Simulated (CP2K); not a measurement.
A run of CP2K 2026.2:

Contents of tlbi_phonons.inp:

```
&GLOBAL
  PROJECT tlbi_phonons
  RUN_TYPE VIBRATIONAL_ANALYSIS
  PRINT_LEVEL LOW
&END GLOBAL
&FORCE_EVAL
  METHOD QS
  &DFT
    BASIS_SET_FILE_NAME BASIS_MOLOPT_UZH
    POTENTIAL_FILE_NAME GTH_POTENTIALS
    &MGRID
      CUTOFF 450
      REL_CUTOFF 60
      NGRIDS 5
    &END MGRID
    &QS
      METHOD GPW
      EPS_DEFAULT 1.0E-10
      EXTRAPOLATION USE_PREV_P
    &END QS
    &KPOINTS
      SCHEME MONKHORST-PACK 5 5 5
      GAMMA_CENTERED T
    &END KPOINTS
    &SCF
      SCF_GUESS ATOMIC
      EPS_SCF 1.0E-7
      MAX_SCF 100
      ADDED_MOS 10
      CHOLESKY OFF
      EPS_EIGVAL 1.0E-7
      &DIAGONALIZATION ON
        ALGORITHM STANDARD
      &END DIAGONALIZATION
      &MIXING ON
        METHOD BROYDEN_MIXING
        ALPHA 0.4
        BETA 1.5
        NBUFFER 8
      &END MIXING
      &SMEAR ON
        METHOD METHFESSEL_PAXTON
        SIGMA [eV] 0.2
      &END SMEAR
    &END SCF
    &XC
      &XC_FUNCTIONAL
        &LDA_X
        &END LDA_X
        &LDA_C_PW
        &END LDA_C_PW
      &END XC_FUNCTIONAL
    &END XC
    &PRINT
      &KPOINTS ON
      &END KPOINTS
      &MULLIKEN ON
      &END MULLIKEN
      &MO ON
        ENERGIES T
        OCCUPATION_NUMBERS T
        &EACH
          QS_SCF 0
        &END EACH
        ADD_LAST NUMERIC
      &END MO
      &LOWDIN ON
      &END LOWDIN
      &HIRSHFELD ON
        SHAPE_FUNCTION DENSITY
      &END HIRSHFELD
    &END PRINT
  &END DFT
  &SUBSYS
    &CELL
      ABC 3.9917090000 3.9917090000 3.9917090000
      ALPHA_BETA_GAMMA 90.0000000000 90.0000000000 90.0000000000
      PERIODIC XYZ
    &END CELL
    &COORD
      SCALED
      Bi  0.5000000000 0.5000000000 0.5000000000
      Tl  0.0000000000 0.0000000000 0.0000000000
    &END COORD
    &KIND Bi
      BASIS_SET TZVP-MOLOPT-PBE-GTH-q5
      POTENTIAL GTH-PADE-q5
    &END KIND
    &KIND Tl
      BASIS_SET TZVP-MOLOPT-PBE-GTH-q13
      POTENTIAL GTH-PADE-q13
    &END KIND
    &PRINT
      &ATOMIC_COORDINATES ON
      &END ATOMIC_COORDINATES
      &CELL ON
      &END CELL
    &END PRINT
  &END SUBSYS
  &PRINT
    &FORCES ON
    &END FORCES
  &END PRINT
&END FORCE_EVAL
&VIBRATIONAL_ANALYSIS
  DX [angstrom] 0.005
  FULLY_PERIODIC T
  NPROC_REP 1
&END VIBRATIONAL_ANALYSIS
```

Potentials or basis: GTH_POTENTIALS Bi GTH-PADE-q5, Tl GTH-PADE-q13; TZVP-MOLOPT-PBE-GTH basis.

Run with:

```console
$ OMP_NUM_THREADS=1 cp2k.psmp -i tlbi_phonons.inp -o tlbi_phonons.out
```

Hardware: 1 thread of Arm Neoverse V1 (shared host).

Task: Estimate the wall time of this run.

Result: Run time: 5.2 min on 1 thread of Arm Neoverse V1, on a shared host, peak memory 0.34 GiB. Counts: scf iterations 153, basis 51.
